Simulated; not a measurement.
# ZnO₂: a line through a two-coordinate scan, part 2 of 2

One line of a two-coordinate grid on ZnO2 (Pa-3, No. 205; 12 atoms in the cell): shift of O5 along [1 0 0] is varied, at shift of O5 along [0 0 1] = 0.36 Å.

DFT LDA, scalar-relativistic, plane waves, PAW. Earlier steps stand in the parts before.

## (9) Point (0.12 Å, 0.36 Å)

input.yaml

```yaml
crystal:
  lattice:
    - [4.8031443982, 0.0, 0.0]
    - [0.0, 4.8031443982, 0.0]
    - [0.0, 0.0, 4.8031443982]
  atoms:
    - { symbol: Zn, position: [0.0, 0.5, 0.5] }
    - { symbol: Zn, position: [0.5, 0.5, 0.0] }
    - { symbol: Zn, position: [0.5, 0.0, 0.5] }
    - { symbol: Zn, position: [0.0, 0.0, 0.0] }
    - { symbol: O, position: [0.4374006983, 0.0875829353, 0.9873679656] }
    - { symbol: O, position: [0.0875829353, 0.9124170647, 0.4124170647] }
    - { symbol: O, position: [0.9124170647, 0.4124170647, 0.0875829353] }
    - { symbol: O, position: [0.5875829353, 0.5875829353, 0.5875829353] }
    - { symbol: O, position: [0.4124170647, 0.4124170647, 0.4124170647] }
    - { symbol: O, position: [0.0875829353, 0.5875829353, 0.9124170647] }
    - { symbol: O, position: [0.9124170647, 0.0875829353, 0.5875829353] }
    - { symbol: O, position: [0.5875829353, 0.9124170647, 0.0875829353] }
basis:
  ecutwfc: 420
kpoints:
  mp_grid: { grid: [6, 6, 6] }
hamiltonian:
  xc: lda
  pseudopotentials: { kind: paw, paw: { folder: soft_1 } }
scf:
  occupations: { method: gaussian, width: 0.05 }
output:
  forces: true
  stress: true
  eigenvalues: true
```

Run with:

```bash
$ dft run input.yaml --threads 4 --pin off --max-ram 8192MiB --backend cpu --events-out ev --progress --plain --runs-dir out
```

The log of the run, shortened:

```text
[...]
SCF converged after 10 iterations
Free energy (F): -17414.828943 eV
[...]
E sigma→0 (E₀):  -17414.828943 eV
Fermi energy:    10.778703 eV
[...]
--- Forces (eV/Å), atoms counted from 1 ---
  atom   1  Zn    -0.00021725     0.01552352    -0.03546187
  atom   2  Zn     0.11052109     0.13388134     0.02503922
  atom   3  Zn     0.02091529    -0.01760768     0.38950451
  atom   4  Zn     0.30707630     0.01410121     0.05603903
  atom   5  O     -8.10454578     7.76388104    -7.06479527
  atom   6  O      0.14283244    -0.06806150     0.36583014
  atom   7  O      0.17169650     0.04404421     0.04004838
  atom   8  O     -0.00999296     0.14673324     0.41224419
[...]
--- Stress (GPa, compression-positive) ---
        6.504878      -8.197908       6.343049
       -8.197909       9.163333      -6.538369
        6.343049      -6.538369       5.191209
  P = ⅓ Tr σ = 6.9531 GPa (69.531 kbar)
--- Band table (eV; the first three rows and the last of 112) ---
[...]
```

It took 22 s on 4 threads of Arm Neoverse V2, shared host; peak memory 0.76 GiB.

On the map this point reads 1.63 eV.

## (10) The run at (0.24 Å, 0.36 Å)

Edit input.yaml of step 9 so:

```diff
@@ -10,3 +10,3 @@
     - { symbol: Zn, position: [0.0, 0.0, 0.0] }
-    - { symbol: O, position: [0.4374006983, 0.0875829353, 0.9873679656] }
+    - { symbol: O, position: [0.462384332, 0.0875829353, 0.9873679656] }
     - { symbol: O, position: [0.0875829353, 0.9124170647, 0.4124170647] }
@@ -31 +31,5 @@
   eigenvalues: true
+  write_density: true
+  write_potential: true
+  elf: true
+  volumetric_format: npy
```

Run with:

```bash
$ dft run input.yaml --threads 4 --pin off --max-ram 8192MiB --backend cpu --events-out ev --progress --plain --runs-dir out
```

The log of the run, shortened:

```text
[...]
SCF converged after 10 iterations
Free energy (F): -17413.623778 eV
[...]
E sigma→0 (E₀):  -17413.623778 eV
Fermi energy:    10.920585 eV
[...]
--- Forces (eV/Å), atoms counted from 1 ---
  atom   1  Zn    -0.00646219     0.01595497    -0.04197307
  atom   2  Zn     0.12947439     0.18481545     0.04800428
  atom   3  Zn     0.02722334    -0.02231977     0.52214419
  atom   4  Zn     0.50276490     0.01420040     0.06833771
  atom   5  O    -11.92192694    13.15077625   -10.51978160
  atom   6  O      0.30180666    -0.08543582     0.26714284
  atom   7  O      0.32426219     0.06899232     0.06944676
  atom   8  O      0.02961214     0.12911466     0.44868750
[...]
--- Stress (GPa, compression-positive) ---
        8.794338     -12.248189       8.813771
      -12.248190      15.942671     -10.395415
        8.813771     -10.395415       7.520147
  P = ⅓ Tr σ = 10.7524 GPa (107.524 kbar)
--- Band table (eV; the first three rows and the last of 112) ---
[...]
```

It took 33 s on 4 threads of Arm Neoverse V2, shared host; peak memory 0.78 GiB.

Density in a lattice plane of the grid's cell (edges 4.80 and 4.80 Å, at 0.000 of the third edge), which holds Zn and O.

Ten even steps from '0' (0.08 e/Å³) to '9' (46.81 e/Å³):
```
531000000000000000000013
100000000000000000000000
000000000000000000000000
000000000000000000000000
000000000000000000000000
000000000000000000000000
000000000000000000000000
000000000000000000000000
000000000013431000000000
000000000025852000000000
000000000013431000000000
000000000000000000000000
000000000000000000000000
000000000000000000000000
000000000000000000000000
000000000000000000000000
000000000001100000000000
100000000011100000000000
531000000011100000000013
961000000000000000000016
```
Columns run along the first of these edges and rows up along the second, over one cell in 24 and 20 even steps from the bottom left corner. Atoms in the plane (fractional): Zn at (0.50, 0.50), Zn at (0.00, 0.00), O at (0.46, 0.09).

ELF in the same plane.

Ten even steps from ' ' (0.00) to '@' (0.87):
```
        ......--++**++**########@@%%++::..      
      ............::--++**##%%@@@@@@**::....    
..........          ::++%%@@@@@@@@@@**--........
......::::..        ::**%%@@@@@@@@##++::........
==++******==::..    ..--==********==::      ..::
%%@@@@@@@@##++::..........::::::::..        ::++
%%@@@@@@@@@@**::..................        ..::**
####%%@@@@@@##::....          ............::--++
######%%@@@@**::..              ....::==++++==**
%%##**##%%##==....              ....==##%%##**##
##**==++++==::....              ..::**@@@@%%####
##++--::::..........          ....::**@@@@@@%%##
%%**::..        ..................::**@@@@@@@@@@
%%++::..        ....::::::::........==##@@@@@@@@
==::..        ::==++**####**++--..  ..==******++
........  ..::++##%%@@@@@@@@%%++..    ....::....
............==##@@@@%%##%%@@%%++::      ........
      ......==%%@@@@**====**##==::..  ......    
        ....==%%@@@@**====****==--::......      
        ....--**@@@@##**##%%##**##**--....      
```
Columns run along the first of these edges and rows up along the second, over one cell in 24 and 20 even steps from the bottom left corner. Atoms in the plane (fractional): Zn at (0.50, 0.50), Zn at (0.00, 0.00), O at (0.46, 0.09).

Both are smooth fields of the valence electrons: close to the nuclei they are not physical.

Outside the cores ELF peaks at 0.89 in the shell around O, 0.6 Å from O; 0.89 on the O–Zn line, 0.7 Å from O; 0.88 beside O, off the lines to its neighbours, 0.6 Å from O.

That is 2.83 eV from the zero.

## (11) The run at (0.36 Å, 0.36 Å)

Edit input.yaml of step 10 so:

```diff
@@ -10,3 +10,3 @@
     - { symbol: Zn, position: [0.0, 0.0, 0.0] }
-    - { symbol: O, position: [0.462384332, 0.0875829353, 0.9873679656] }
+    - { symbol: O, position: [0.4873679656, 0.0875829353, 0.9873679656] }
     - { symbol: O, position: [0.0875829353, 0.9124170647, 0.4124170647] }
@@ -31,5 +31 @@
   eigenvalues: true
-  write_density: true
-  write_potential: true
-  elf: true
-  volumetric_format: npy
```

Run with:

```bash
$ dft run input.yaml --threads 4 --pin off --max-ram 8192MiB --backend cpu --events-out ev --progress --plain --runs-dir out
```

The log of the run, shortened:

```text
[...]
SCF converged after 10 iterations
Free energy (F): -17411.996660 eV
[...]
E sigma→0 (E₀):  -17411.996660 eV
Fermi energy:    11.029247 eV
[...]
--- Forces (eV/Å), atoms counted from 1 ---
  atom   1  Zn    -0.00767749     0.01709264    -0.04513634
  atom   2  Zn     0.11012998     0.21545649     0.07987124
  atom   3  Zn     0.02083601    -0.03483639     0.64612068
  atom   4  Zn     0.65198255    -0.00411562     0.05945846
  atom   5  O    -15.00111788    20.48390329   -15.03051438
  atom   6  O      0.50327960    -0.13857506     0.13538603
  atom   7  O      0.43609053     0.12190642     0.10257577
  atom   8  O      0.07139932     0.09627412     0.50136414
[...]
--- Stress (GPa, compression-positive) ---
       10.400946     -15.642006      10.671754
      -15.642007      25.274546     -15.362902
       10.671753     -15.362903      10.751514
  P = ⅓ Tr σ = 15.4757 GPa (154.757 kbar)
--- Band table (eV; the first three rows and the last of 112) ---
[...]
```

Run time: 25 s. Hardware: 4 threads of Arm Neoverse V2, shared host; peak memory 0.77 GiB.

On the map this point reads 4.46 eV.

## (12) Point (0.48 Å, 0.36 Å)

Edit input.yaml of step 11 so:

```diff
@@ -10,3 +10,3 @@
     - { symbol: Zn, position: [0.0, 0.0, 0.0] }
-    - { symbol: O, position: [0.4873679656, 0.0875829353, 0.9873679656] }
+    - { symbol: O, position: [0.5123515993, 0.0875829353, 0.9873679656] }
     - { symbol: O, position: [0.0875829353, 0.9124170647, 0.4124170647] }
```

Run with:

```bash
$ dft run input.yaml --threads 4 --pin off --max-ram 8192MiB --backend cpu --events-out ev --progress --plain --runs-dir out
```

The log of the run, shortened:

```text
Warning: <dir> the record states the generating functional pbe (its physics header spells it `PBE`), which answers neither for hamiltonian.xc's functional nor for the lda family's — results may be inconsistent (PPs are generated against a specific XC)
[...]
Warning: RAYON_NUM_THREADS=4 ignored (pool sized by the plan → 4); use --threads N
[...]
Pseudopotentials: kind: paw
Pseudopotential: Zn, paw, valence charge 12, recommended cutoff 420 eV (normal), <dir>
Pseudopotential: O, paw, valence charge 6, recommended cutoff 420 eV (normal), <dir>
Functional definition: SPW92
[...]
Crystal: 12 atoms, lattice volume = 110.809 Å³
Basis set: ecut = 420 eV, 2109 PW (Γ)
Bands: 60, of which v1, the nominal top of the filled ones, is band 48 counted from 1 (47 counted from 0)
Symmetry: 1 space group operations
Space group: P1 (ITA 1), of the structure as read, at distance tolerance 4.8e-5 Å
k-points: 112 of 216 (time reversal used)
[...]
SCF iter   1: F=—  HF=-17418.174978 eV  |F-HF|=—  |Δ(HF+E_count)|=         —  Δρ=1.76e-1  dr2=2.15e1  ethr=3.10e-3  ⟨swp⟩=6.2  Hψ=29049  notcnv=0  defer=71
[...]
SCF iter  10: F=-17410.093250 eV  HF=-17410.093251 eV  |F-HF|=6.25e-8  |Δ(HF+E_count)|=   2.61e-8  Δρ=8.42e-6  dr2=7.01e-8  ethr=1.04e-10  ⟨swp⟩=13.3  Hψ=33213  notcnv=0
[...]
SCF converged after 10 iterations
Free energy (F): -17410.093250 eV
[...]
E sigma→0 (E₀):  -17410.093250 eV
Fermi energy:    11.113130 eV
[...]
--- Forces (eV/Å), atoms counted from 1 ---
  atom   1  Zn    -0.00127863     0.01880745    -0.04255025
  atom   2  Zn     0.04154994     0.22225103     0.10886984
  atom   3  Zn    -0.00649926    -0.05398555     0.74366946
  atom   4  Zn     0.82191551    -0.01213100     0.01556140
  atom   5  O    -16.32791394    29.49611938   -20.38962710
  atom   6  O      0.73617162    -0.22425049    -0.07126717
  atom   7  O      0.46818260     0.18352015     0.13956158
  atom   8  O      0.11619882     0.05843731     0.56522164
[...]
--- Stress (GPa, compression-positive) ---
       10.893051     -17.129096      11.096659
      -17.129097      36.896121     -21.240235
       11.096658     -21.240237      14.788690
  P = ⅓ Tr σ = 20.8593 GPa (208.593 kbar)
--- Band table (eV; the first three rows and the last of 112) ---
[...]
```

Wall time 25 s (4 threads of Arm Neoverse V2, shared host); peak memory 0.77 GiB.

On the map this point reads 6.36 eV.

## (13) Results

The summary covers parts 1 to 2.

| shift of O5 along [1 0 0] (Å) | step | energy (eV) | slope (eV per Å) | pressure (GPa) | band gap on the k-mesh (eV) | largest force on an atom (eV/Å) |
| --- | --- | --- | --- | --- | --- | --- |
| −0.48 | – | 2.54 | −12.2 | 6.9 | 0.73 | 12.6 |
| −0.36 | 3 | 1.40 | −7.1 | 3.8 | 1.51 | 7.4 |
| −0.24 | 4 | 0.79 | −3.2 | 2.5 | 1.86 | 4.0 |
| −0.12 | 5 | 0.62 | 0.4 | 2.7 | 1.85 | 3.6 |
| 0.00 | 8 | 0.89 | 4.2 | 4.2 | 1.72 | 7.5 |
| 0.12 | 9 | 1.63 | 8.1 | 7.0 | 1.53 | 13.3 |
| 0.24 | 10 | 2.83 | 11.9 | 10.8 | 1.28 | 20.6 |
| 0.36 | 11 | 4.46 | 15.0 | 15.5 | 0.99 | 29.5 |
| 0.48 | 12 | 6.36 | 16.3 | 20.9 | 0.75 | 39.4 |

Energies count from the relaxed crystal. Rows without a step come from runs not printed here or follow by symmetry. Slopes come from the forces (and the stress, where the cell changes), not from differences of energies.

| run | outcome |
| --- | --- |
| step 6, run with occupations.method fermi_dirac, occupations.width 0.3, n_extra_bands 0 (against step 5) | refused |

In words: The lowest point of the line is at −0.12 Å, 0.62 eV from the zero. Energies and slopes round the minimum, fitted together, put the minimum at −0.134 Å, with a curvature of about 30 eV per Å². The well is lopsided: two grid steps out, the energy rises by 0.78 eV towards smaller values and 1.01 eV towards larger ones. The highest point computed, at 0.48 Å, lies 5.75 eV above the lowest. This is one cut through a surface in two coordinates; the map's lowest point lies off it. The host is rigid and the atom is kept to this plane, so wells and barriers of the map are not those of diffusion. The gap on the mesh closes on part of the grid. Where forces pass 15 eV/Å atoms stand far too close, the PAW spheres overlap strongly and those numbers are rough.

The gaps are Kohn-Sham values of a semilocal functional, not quasiparticle or optical gaps. Such gaps usually fall short of the measured ones.
